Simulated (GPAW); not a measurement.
# MnZn (P-6m2) in GPAW: single point with PBE

Aim: the single point of MnZn with PBE.

Program: GPAW 26.7.0. These are calculated values, not measurements. Logs are shortened: lines on timing, memory, paths and dates and some standing lists are left out, and cuts for length are marked. The log counts tension as positive stress, the text compression.

**1. The undisturbed crystal**

It takes space group P-6m2 (No. 187, hexagonal). Conventional cell: a = 2.641 Å, b = 2.641 Å, c = 4.401 Å, α = 90.00°, β = 90.00°, γ = 120.00°. Around Zn (site symmetry -6m2) lie 6 Zn at 2.64 Å and 6 Mn at 2.68 Å. Around Mn (site symmetry -6m2) lie 6 Mn at 2.64 Å and 6 Zn at 2.68 Å.

The cell comes from a database or a generator and needn't be the stable form of this composition.

**2. Single point, PBE, collinear spin, ferromagnetic start (atoms moved at random, drawn with an rms of 0.05 Å)**

run.py reads:

```python
from ase import Atoms
from ase.dft.bandgap import bandgap
from ase.io import write
from ase.units import GPa
from gpaw import GPAW, PW

atoms = Atoms(['Zn', 'Mn'],
              cell=[[2.6414918477, 0.0, 0.0],
                    [-1.3207459238, 2.287599044, 0.0],
                    [0.0, 0.0, 4.400949]],
              scaled_positions=[[0.342442, 0.683405, -0.003447],
                                [0.684982, 0.332222, 0.507551]],
              pbc=True)
atoms.set_initial_magnetic_moments([0.0, 4.0])

calc = GPAW(mode=PW(600),
            xc='PBE',
            kpts={'size': (11, 11, 6), 'gamma': True},
            occupations={'name': 'fermi-dirac', 'width': 0.05},
            nbands=25,
            convergence={'density': 1e-05, 'energy': 1e-05},
            maxiter=150,
            txt='gpaw.txt')
atoms.calc = calc
energy = atoms.get_potential_energy()
forces = atoms.get_forces()
stress = atoms.get_stress()
calc.write('gs.gpw')
write('result.traj', atoms)
print(f'Energy: {energy:.6f} eV')
print('Forces (eV/A):')
print(forces.round(4))
print('Stress (GPa):', (stress / GPa).round(3))
print('Moments:', calc.get_magnetic_moments().round(3))
print('Fermi level:', round(calc.get_fermi_level(), 4), 'eV')
print(f'Gap: {bandgap(calc)[0]:.4f} eV, direct: {bandgap(calc, direct=True)[0]:.4f} eV')
```

Potentials or basis: GPAW PAW data sets (gpaw-data 1.2.1), pw.

Run with:

```console
$ OMP_NUM_THREADS=1 python run.py
```

gpaw.txt:

```text
__  _  _
 | _ |_)|_||  |
 |__||  | ||/\| - 26.7.0

Input parameters:
  mode=PW(ecut=600.0),
  convergence={'density': 1e-05, 'energy': 1e-05},
  kpts=MonkhorstPack(size=(11, 11, 6), gamma=True),
  maxiter=150,
  nbands=25,
  occupations=Occupations(name='fermi-dirac', width=0.05),
  xc=XC(name='PBE')

Diagonalizing LCAO Hamiltonian
Converting LCAO to pw mode

          Mn

        Zn

Atoms  # Å, Bohr magnetons
|   | symbol |        x |        y |         z |    initial magnetic moments |
|---|--------|----------|----------|-----------|-----------------------------|
| 0 |     Zn | 0.001953 | 1.563357 | -0.015170 | ( 0.0000,  0.0000,  0.0000) |
| 1 |     Mn | 1.370594 | 0.759991 |  2.233706 | ( 0.0000,  0.0000,  4.0000) |

Unit cell  # Å
| periodic |         x |        y |        z |  lengths |     angles |
|----------|-----------|----------|----------|----------|------------|
|      yes |  2.641492 | 0.000000 | 0.000000 | 2.641492 |  90.000000 |
|      yes | -1.320746 | 2.287599 | 0.000000 | 2.641492 |  90.000000 |
|      yes |  0.000000 | 0.000000 | 4.400949 | 4.400949 | 120.000000 |

Number of symmetries: 1
Symmetry operations  # r_c * U_cc + t_c -> r_c
|   | kind |            matrix            |
|---|------|------------------------------|
| 0 |  E   |  1, 0, 0,  0, 1, 0,  0, 0, 1 |

BZ-sampling:
  Number of BZ points: 726
  Number of IBZ points: 364

  Monkhorst-Pack size: [11, 11, 6]
  Monkhorst-Pack shift: [0.0, 0.0, 0.08333333333333333]

K-points  # in reciprocal-cell coordinates
|     |                                coordinates |     weight |
|-----|--------------------------------------------|------------|
|   0 | (  0.00000000,   0.00000000,   0.00000000) | 0.00137741 |
|   1 | (  0.00000000,   0.00000000,   0.16666667) | 0.00275482 |
|   2 | (  0.00000000,   0.00000000,   0.33333333) | 0.00275482 |
|   3 | (  0.00000000,   0.00000000,   0.50000000) | 0.00137741 |
|   4 | (  0.00000000,   0.09090909,  -0.33333333) | 0.00275482 |
|   5 | (  0.00000000,   0.09090909,  -0.16666667) | 0.00275482 |
|   6 | (  0.00000000,   0.09090909,   0.00000000) | 0.00275482 |
|   7 | (  0.00000000,   0.09090909,   0.16666667) | 0.00275482 |
|   8 | (  0.00000000,   0.09090909,   0.33333333) | 0.00275482 |
|   9 | (  0.00000000,   0.09090909,   0.50000000) | 0.00275482 |
| ... |                                            |            |
| 363 | (  0.45454545,   0.45454545,   0.50000000) | 0.00275482 |

Plane wave coefficients: 901
Cutoff: 600.0 eV

Spin-components: 2 (collinear spins)
Bands:           25
Projectors:      12
Spin-degeneracy: 1
Datatype:        complex128

Parallelization:
  kpt:    1
  domain: 1
  band:   1

Density:
  Valence electrons: 27.0
  Components: 2
  Grid points: [15 15 25]
  Charge: 0.0  # |e|

Potential:
  Grid points: [15 15 25]

species:
  Zn:
    name:    Zinc
    Z:       30.0
    valence: 12
    core:    18
    charge:  0.0  # [|e|]
    compensation charges:
      type: gauss
      rc: 0.37  # [Å]
      lmax: 2
    cutoffs:
      filter: 2.14  # [Å]
      core: 2.28  # [Å]
    projectors
    | kind |    occ | energy [eV] | rcut [Å] |
    |------|--------|-------------|----------|
    |   4s |  2.000 |      -5.977 |    1.286 |
    |   4p |  0.000 |      -1.117 |    1.270 |
    |   3d | 10.000 |     -10.142 |    1.180 |
    |    s |        |      21.234 |    1.286 |
    |    p |        |      26.095 |    1.270 |
    |    d |        |      17.070 |    1.180 |

    Using partial waves for Zn as LCAO basis

  Mn:
    name:    Manganese
    Z:       25.0
    valence: 15
    core:    10
    charge:  0.0  # [|e|]
    compensation charges:
      type: gauss
      rc: 0.38  # [Å]
      lmax: 2
    cutoffs:
      filter: 2.14  # [Å]
      core: 0.86  # [Å]
    projectors
    | kind |    occ | energy [eV] | rcut [Å] |
    |------|--------|-------------|----------|
    |   3s |  2.000 |     -85.859 |    1.275 |
    |   4s |  2.000 |      -5.106 |    1.275 |
    |   3p |  6.000 |     -54.597 |    1.281 |
    |   4p |  0.000 |      -1.371 |    1.281 |
    |   3d |  5.000 |      -6.771 |    1.138 |
    |    d |        |      20.441 |    1.138 |

    Using partial waves for Mn as LCAO basis

Reference energy: -80375.414726  # eV

eigensolver:
  PPCG
  Converge bands: occupied
  niter=2

density mixing:
  MSR1-Mixer
  Pratt-step length: 0.05
  Maximum mixing coefficient: 0.75
  Old densities: 10
  SVD Regularization: 0.005
  Good broyden scale: 1.0
  Trust region scale: 1.0
  Backstep threshold: 4.0
  History deletion threshold: 6.0
  Fourier metric: weight=20.0, sigma=0.015

occupation numbers:
  Fermi-Dirac:
    width: 0.0500  # eV

poisson solver:
  ecut: 4800.0  # eV

xc functional:
  name: PBE with 2 nearest neighbor stencil

convergence criteria:
- Maximum integral of absolute [dens]ity change: 1e-05 electrons / valence electron
- Maximum [total energy] change in last 3 cyles: 1e-05 eV / valence electron
- Maximum integral of absolute [eigenst]ate change: 4e-08 eV^2 / valence electron
maximum number of iterations: 150

SCF iterations
|iter     | |      energy | eigst |  dens |  magmom |
|---------|-|-------------|-------|-------|---------|
|iter:   1| |  -11.517154 | +0.23 |       |  +4.0056|
|iter:   2| |  -10.910803 | -2.31 | -1.03 |  +3.9588|
|iter:   3| |  -10.393160 | -2.05 | -1.13 |  +3.7571|
|iter:   4| |  -10.412127 | -2.86 | -1.36 |  +3.5271|
|iter:   5| |  -10.457933 | -3.22 | -1.54 |  +3.2459|
|iter:   6| |  -10.500428 | -3.02 | -1.71 |  +2.8751|
|iter:   7| |  -10.525518 | -3.50 | -2.00 |  +2.5151|
|iter:   8| |  -10.533382 | -3.69 | -2.02 |  +2.1636|
|iter:   9| |  -10.535976 | -3.65 | -2.31 |  +2.2123|
|iter:  10| |  -10.535927 | -5.12 | -2.81 |  +2.2375|
|iter:  11| |  -10.536028c| -5.30 | -3.09 |  +2.2150|
|iter:  12| |  -10.536028c| -6.35 | -3.35 |  +2.2216|
|iter:  13| |  -10.536019c| -7.37 | -3.77 |  +2.2271|
|iter:  14| |  -10.536021c| -8.40c| -4.31 |  +2.2257|
|iter:  15| |  -10.536021c| -7.68c| -5.06c|  +2.2258|

Converged in 15 steps
Energy contributions relative to reference atoms: (reference = -80375.414726)

Energy contributions:
  Kinetic:          -1.583354
  Coulomb:           3.457248
  Zero:              0.164126
  External:          0.000000
  Xc:              -12.566217
  Entropy:          -0.015649
  Spinorbit:         0.000000
  ----------------------------
  Free energy:     -10.543845
  Extrapolated:    -10.536021

dipole moment: (0.539118, -0.065921, 8.357499)  # |e|*Ang

Total magnetic moment: (0.000000, 0.000000, 2.225842)

Local magnetic moments
|        x |        y |         z |
|----------|----------|-----------|
| 0.000000 | 0.000000 | -0.059829 |  # Zn   0
| 0.000000 | 0.000000 |  2.206840 |  # Mn   1

Fermi level: 7.866
Eigenvalues  # (at kpt = [0.000, 0.000, 0.000])
| band index |      eig [eV] | occ [0-1] |      eig [eV] | occ [0-1] |
|------------|---------------|-----------|---------------|-----------|
|          0 |       -72.092 |     1.000 |       -69.625 |     1.000 |
|        ... |               |           |               |           |
|          6 |         0.605 |     1.000 |         0.599 |     1.000 |
|          7 |         0.607 |     1.000 |         0.601 |     1.000 |
|          8 |         1.111 |     1.000 |         1.118 |     1.000 |
|          9 |         1.128 |     1.000 |         1.131 |     1.000 |
|         10 |         4.477 |     1.000 |         5.585 |     1.000 |
|         11 |         6.139 |     1.000 |         6.281 |     1.000 |
|         12 |         6.505 |     1.000 |         8.328 |     0.000 |
|         13 |         6.507 |     1.000 |         8.339 |     0.000 |
|         14 |         7.435 |     1.000 |        10.068 |     0.000 |
|         15 |         7.454 |     1.000 |        10.095 |     0.000 |
|         16 |        11.069 |     0.000 |        12.216 |     0.000 |
|         17 |        26.756 |     0.000 |        26.707 |     0.000 |
|         18 |        26.833 |     0.000 |        26.922 |     0.000 |
|         19 |        27.183 |     0.000 |        27.203 |     0.000 |
|         20 |        28.606 |     0.000 |        28.744 |     0.000 |
|         21 |        28.822 |     0.000 |        28.997 |     0.000 |
|        ... |               |           |               |           |
|         24 |        32.686 |     0.000 |        33.010 |     0.000 |

No gap
No difference between direct/indirect transitions

Forces  # eV/Ang
|        x |        y |        z |
|----------|----------|----------|
|  0.06598 | -0.06154 |  0.34671 |  # Zn   0
| -0.06598 |  0.06155 | -0.34672 |  # Mn   1

Stress tensor  # eV/Ang^3
|         x |         y |         z |
|-----------|-----------|-----------|
|  0.019082 | -0.003638 | -0.000677 |
| -0.003638 |  0.013027 |  0.000638 |
| -0.000677 |  0.000638 |  0.014101 |

# Writing to gs.gpw (mode='')
```

Wall time 3.2 min (1 thread of INTEL XEON PLATINUM 8581C at 2.30GHz (Emerald Rapids), shared host); peak memory 0.49 GiB.

What came out:

```yaml
Free_energy: -10.5438 eV
Pressure: -2.5 GPa
Largest_force: 0.358 eV/Å
Band_gap_on_the_k_mesh: none (metal or under the smearing width)
Net_moment: 2.23 μB per cell
Site_moments: Zn -0.06; Mn +2.21 μB
```

Forces in eV/Å, atoms in the order of the input:
```
Zn   0.066 -0.062  0.347
Mn  -0.066  0.062 -0.347
```

Stress tensor (GPa, compression positive):
```
-3.06  0.58  0.11
 0.58 -2.09 -0.10
 0.11 -0.10 -2.26
```
